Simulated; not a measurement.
# C3H11N3OW: one molecule under many settings, part 2 of 2

Gaussian basis; the settings change from run to run. Earlier steps stand in the parts before.

**6. wB97X-V/def2-SVP**

This run has coordinates scaled by 1.25.

in.yaml reads:

```yaml
crystal:
  periodic: [false, false, false]
  atoms:
    - {symbol: C, position_ang: [1.586295, 3.400664, 0.630333]}
    - {symbol: N, position_ang: [1.362927, 1.645485, 0.620009]}
    - {symbol: W, position_ang: [0.675154, -0.398649, 0.214830]}
    - {symbol: N, position_ang: [2.643967, -1.689455, -0.478412]}
    - {symbol: N, position_ang: [-0.764386, -0.506239, -1.439983]}
    - {symbol: C, position_ang: [-1.797392, 0.002351, -2.787482]}
    - {symbol: O, position_ang: [-0.354198, -1.265752, 2.171957]}
    - {symbol: C, position_ang: [-1.827313, -2.152667, 2.487809]}
    - {symbol: H, position_ang: [1.246202, 3.932295, 1.846810]}
    - {symbol: H, position_ang: [2.897926, 3.719548, 0.393426]}
    - {symbol: H, position_ang: [0.828109, 4.018941, -0.329073]}
    - {symbol: H, position_ang: [2.614051, -2.572776, -1.375455]}
    - {symbol: H, position_ang: [3.827649, -1.345507, -0.220916]}
    - {symbol: H, position_ang: [-1.756447, 1.357455, -2.982485]}
    - {symbol: H, position_ang: [-1.403422, -0.603645, -3.951381]}
    - {symbol: H, position_ang: [-3.100488, -0.353401, -2.560712]}
    - {symbol: H, position_ang: [-1.524873, -3.355050, 3.067988]}
    - {symbol: H, position_ang: [-2.535770, -2.388342, 1.339663]}
    - {symbol: H, position_ang: [-2.617990, -1.445269, 3.353099]}
basis:
  gaussian: {orbitals: def2-SVP}
hamiltonian: {xc: {name: wB97X-V}}
output: {forces: true}
```

The run is started by

```console
> dft run in.yaml --threads 4 --pin off --events-out ev --progress --plain --max-ram 66560MiB --backend cpu
```

Standard output, cut to the lines that bear on the results:

```text
Functional definition: wB97X-V
  name "wB97X-V"
  cite "Mardirossian & Head-Gordon, Phys. Chem. Chem. Phys. 16, 9904 (2014) doi:10.1039/C3CP54374A"
  cite "Becke, J. Chem. Phys. 107, 8554 (1997) doi:10.1063/1.475007"
  cite "Vydrov & Van Voorhis, J. Chem. Phys. 133, 244103 (2010) doi:10.1063/1.3521275"
[...]
      + integral(e_c_pw_opposite_spin*poly(b97_u_opposite, cos0, cos1)) + vv10(b, c)
1900 factors; integrals over basis functions are off by at most 1.1e-3 eV
496 factors; integrals over basis functions are off by at most 1.9e-5 eV
[...]
mean field -11601.77505191 eV, -426.3573691921 hartree, gradient 8.3e-5 eV, S^2 0.000000; 0 other end points of the search recorded, 0 dependent functions left out
[...]
reference -11601.77504823 eV, -426.3573690567 hartree; 36, 36 occupied and 149, 149 virtual orbitals, 1900 factors
Total energy: -11601.77504823 eV, -426.3573690567 hartree
[...]
Atom 9 at     2.897926     3.719548     0.393426 Å, force    -4.420520    -1.449975     0.776246 eV/Å
Atom 10 at     0.828109     4.018941    -0.329073 Å, force     2.481593    -2.365870     3.193099 eV/Å
Atom 11 at     2.614051    -2.572776    -1.375455 Å, force     0.215900     3.978350     3.762971 eV/Å
Atom 12 at     3.827649    -1.345507    -0.220916 Å, force    -5.122823    -1.422680    -1.328413 eV/Å
Atom 13 at    -1.756447     1.357455    -2.982485 Å, force     0.022135    -4.598979     0.863993 eV/Å
Atom 14 at    -1.403422    -0.603645    -3.951381 Å, force    -1.086555     1.920761     4.163362 eV/Å
Atom 15 at    -3.100488    -0.353401    -2.560712 Å, force     4.570714     1.083973    -0.442631 eV/Å
Atom 16 at    -1.524873    -3.355050     3.067988 Å, force    -0.725249     4.195295    -2.022930 eV/Å
Atom 17 at    -2.535770    -2.388342     1.339663 Å, force     2.531813     0.893853     3.800279 eV/Å
Atom 18 at    -2.617990    -1.445269     3.353099 Å, force     2.933115    -2.185367    -2.979439 eV/Å
Dipole moment:    -0.205771     0.306959    -0.553335 e Å
```

It took 13 s on 4 threads of AMD EPYC 7R13, shared host; peak memory 0.82 GiB.

Largest force 5.770 eV/Å, dipole 3.20 D.

**7. PBE0-DH/def2-SVPD**

Options: a grid of angular degree 23.

in.yaml reads:

```yaml
crystal:
  periodic: [false, false, false]
  atoms:
    - {symbol: C, position_ang: [1.269036, 2.720531, 0.504267]}
    - {symbol: N, position_ang: [1.090342, 1.316388, 0.496007]}
    - {symbol: W, position_ang: [0.540123, -0.318919, 0.171864]}
    - {symbol: N, position_ang: [2.115173, -1.351564, -0.382730]}
    - {symbol: N, position_ang: [-0.611508, -0.404991, -1.151986]}
    - {symbol: C, position_ang: [-1.437913, 0.001881, -2.229986]}
    - {symbol: O, position_ang: [-0.283359, -1.012602, 1.737565]}
    - {symbol: C, position_ang: [-1.461851, -1.722134, 1.990248]}
    - {symbol: H, position_ang: [0.996961, 3.145836, 1.477448]}
    - {symbol: H, position_ang: [2.318341, 2.975638, 0.314741]}
    - {symbol: H, position_ang: [0.662487, 3.215153, -0.263259]}
    - {symbol: H, position_ang: [2.091241, -2.058220, -1.100364]}
    - {symbol: H, position_ang: [3.062119, -1.076405, -0.176733]}
    - {symbol: H, position_ang: [-1.405158, 1.085964, -2.385988]}
    - {symbol: H, position_ang: [-1.122738, -0.482916, -3.161105]}
    - {symbol: H, position_ang: [-2.480390, -0.282721, -2.048570]}
    - {symbol: H, position_ang: [-1.219899, -2.684040, 2.454390]}
    - {symbol: H, position_ang: [-2.028616, -1.910674, 1.071730]}
    - {symbol: H, position_ang: [-2.094392, -1.156215, 2.682479]}
basis:
  gaussian: {orbitals: def2-SVPD, final_grid: {core_spheres: 8, valence_spheres: 7, degree: 23}}
hamiltonian: {xc: {name: PBE0-DH}}
```

Launched as before.

Standard output, cut to the lines that bear on the results:

```text
Functional definition: PBE0-DH
  name "PBE0-DH"
  cite "Brémond & Adamo, J. Chem. Phys. 135, 024106 (2011) doi:10.1063/1.3604569"
  cite "Perdew, Burke & Ernzerhof, Phys. Rev. Lett. 77, 3865 (1996) doi:10.1103/PhysRevLett.77.3865"
[...]
2601 factors; integrals over basis functions are off by at most 1.1e-3 eV
[...]
mean field -11608.31520234 eV, -426.5977152875 hartree, gradient 3.1e-6 eV, S^2 0.000000; 0 other end points of the search recorded, 0 dependent functions left out
7 core orbitals not correlated: weight in the atoms' cores, before any rotation towards them, 1.000 or more for the frozen orbitals, at most 0.000 for the correlated occupied ones
reference -11608.31523825 eV, -426.5977166069 hartree; 29, 29 occupied and 230, 230 virtual orbitals, 2601 factors
second order -55.16155443 eV of doubles, -0.00000000 eV of singles
Total energy: -11615.21043255 eV, -426.8511103238 hartree
```

Run time: 9.5 s. Hardware: 4 threads of AMD EPYC 7R13, shared host; peak memory 1.2 GiB.

**8. RPA/def2-TZVPD**

Options: a grid of angular degree 47, correlated electrons set to outside_noble_gas.

Changes to in.yaml since step 7:

```diff
@@ -23,3 +23,4 @@
 basis:
-  gaussian: {orbitals: def2-SVPD, final_grid: {core_spheres: 8, valence_spheres: 7, degree: 23}}
-hamiltonian: {xc: {name: PBE0-DH}}
+  gaussian: {orbitals: def2-TZVPD, final_grid: {core_spheres: 20, valence_spheres: 16, degree: 47}}
+hamiltonian: {xc: {name: r2SCAN}}
+correlation: {method: rpa, electrons: outside_noble_gas}
```

The run is started by

```console
> dft run in.yaml --threads 4 --pin off --events-out ev --progress --plain --max-ram 66560MiB --backend cuda --devices 0, --max-vram 37GiB
```

Standard output, cut to the lines that bear on the results:

```text
Functional definition: r2SCAN
  name "r2SCAN"
  cite "Furness, Kaplan, Ning, Perdew & Sun, J. Phys. Chem. Lett. 11, 8208 (2020) doi:10.1021/acs.jpclett.0c02405"
  cite "Furness, Kaplan, Ning, Perdew & Sun, J. Phys. Chem. Lett. 11, 9248 (2020) doi:10.1021/acs.jpclett.0c03077"
  parent r2scan
[...]
2887 factors; integrals over basis functions are off by at most 1.3e-3 eV
[...]
mean field -11636.17072882 eV, -427.6213870045 hartree, gradient 8.6e-6 eV, S^2 0.000000; 0 other end points of the search recorded, 0 dependent functions left out
11 core orbitals not correlated: weight in the atoms' cores, before any rotation towards them, 0.994 or more for the frozen orbitals, at most 0.002 for the correlated occupied ones
reference -11557.81631312 eV, -424.7419153379 hartree; 25, 25 occupied and 368, 368 virtual orbitals, 2887 factors
Total energy: -11623.90668138 eV, -427.1706915736 hartree
```

Run time: 9 s. Hardware: 1 × H100 (card shared with other runs) with 4 threads of AMD EPYC 7R13, shared host; peak host memory 2.4 GiB.

**9. RPBE/def2-TZVP**

Set apart from the defaults: a grid of angular degree 47, D3(BJ) with three-body dispersion, high accuracy.

Changes to in.yaml since step 8:

```diff
@@ -23,4 +23,5 @@
 basis:
-  gaussian: {orbitals: def2-TZVPD, final_grid: {core_spheres: 20, valence_spheres: 16, degree: 47}}
-hamiltonian: {xc: {name: r2SCAN}}
-correlation: {method: rpa, electrons: outside_noble_gas}
+  gaussian: {orbitals: def2-TZVP, final_grid: {core_spheres: 20, valence_spheres: 16, degree: 47}}
+hamiltonian: {xc: {name: RPBE}, dispersion: d3bjatm}
+accuracy: high
+output: {forces: true}
```

Same command.

Standard output, cut to the lines that bear on the results:

```text
Functional definition: RPBE
  name "RPBE"
  cite "Hammer, Hansen & Nørskov, Phys. Rev. B 59, 7413 (1999) doi:10.1103/PhysRevB.59.7413"
  cite "Perdew, Burke & Ernzerhof, Phys. Rev. Lett. 77, 3865 (1996) doi:10.1103/PhysRevLett.77.3865"
[...]
6102 factors; integrals over basis functions are off by at most 5.2e-7 eV
[...]
mean field -11642.87172548 eV, -427.8676440895 hartree, gradient 2.7e-8 eV, S^2 0.000000; 0 other end points of the search recorded, 0 dependent functions left out
[...]
reference -11642.87173108 eV, -427.8676442954 hartree; 36, 36 occupied and 287, 287 virtual orbitals, 6102 factors
Total energy: -11645.40516508 eV, -427.9607462774 hartree
Atom 0 at     1.269036     2.720531     0.504267 Å, force    -0.017001     0.055346    -0.012780 eV/Å
Atom 1 at     1.090342     1.316388     0.496007 Å, force     0.285441     0.512769     0.190753 eV/Å
[...]
Atom 9 at     2.318341     2.975638     0.314741 Å, force     0.261401     0.074746    -0.048674 eV/Å
Atom 10 at     0.662487     3.215153    -0.263259 Å, force    -0.151020     0.130254    -0.191575 eV/Å
Atom 11 at     2.091241    -2.058220    -1.100364 Å, force    -0.029619    -0.228742    -0.251267 eV/Å
Atom 12 at     3.062119    -1.076405    -0.176733 Å, force     0.313249     0.117080     0.072080 eV/Å
Atom 13 at    -1.405158     1.085964    -2.385988 Å, force     0.006485     0.274459    -0.042670 eV/Å
Atom 14 at    -1.122738    -0.482916    -3.161105 Å, force     0.074470    -0.117182    -0.241273 eV/Å
Atom 15 at    -2.480390    -0.282721    -2.048570 Å, force    -0.266269    -0.067185     0.037010 eV/Å
Atom 16 at    -1.219899    -2.684040     2.454390 Å, force     0.053395    -0.256317     0.118818 eV/Å
Atom 17 at    -2.028616    -1.910674     1.071730 Å, force    -0.128860    -0.039878    -0.236077 eV/Å
Atom 18 at    -2.094392    -1.156215     2.682479 Å, force    -0.180591     0.140139     0.182266 eV/Å
Dipole moment:    -0.015583    -0.048713    -0.245258 e Å
```

It took 9.5 s on 1 × H100 (card shared with other runs) with 4 threads of AMD EPYC 7R13, shared host; peak host memory 1.4 GiB.

Largest force 0.617 eV/Å, dipole 1.20 D.

**10. All runs side by side**

```tsv
level	charge	multiplicity	geometry	functions	energy (eV)	time
B97/def2-SVP	0	1	relaxed	185	-11625.583	7.5 s
wB97X-V/def2-SVPD	0	1	shaken	266	-11605.273	38 s
B97/def2-TZVPD	0	3	relaxed	404	-11632.999	32 s
PBE0/def2-mTZVP	1	2	relaxed	207	-11619.179	23 s
wB97X-V/def2-SVP	0	1	scaled	185	-11601.775	13 s
PBE0-DH/def2-SVPD	0	1	relaxed	266	-11615.210	9.5 s
RPA/def2-TZVPD	0	1	relaxed	404	-11623.907	9 s
RPBE/def2-TZVP	0	1	relaxed	323	-11645.405	9.5 s
```

**11. What came out**

This closing draws on all 2 parts.

| quantity | value |
| --- | --- |
| runs | 8 |
| quickest | B97/def2-SVP, 7.5 s |
| slowest | wB97X-V/def2-SVPD, 38 s |
| spread of total energies, same state and geometry | 30.2 eV |
| dipole, same state and geometry | 1.20 to 1.41 D |

wB97X-V/def2-SVPD took 5 times as long as B97/def2-SVP. The jobs differ in tasks and options as well as level. The totals spread over 30 eV; they can't be compared across methods or bases. At the PBE0-D4/def2-TZVP geometry and in the same state, the sound runs without point charges leave forces up to 0.62 eV/Å (RPBE/def2-TZVP), against 5.8 eV/Å where the atoms were moved.
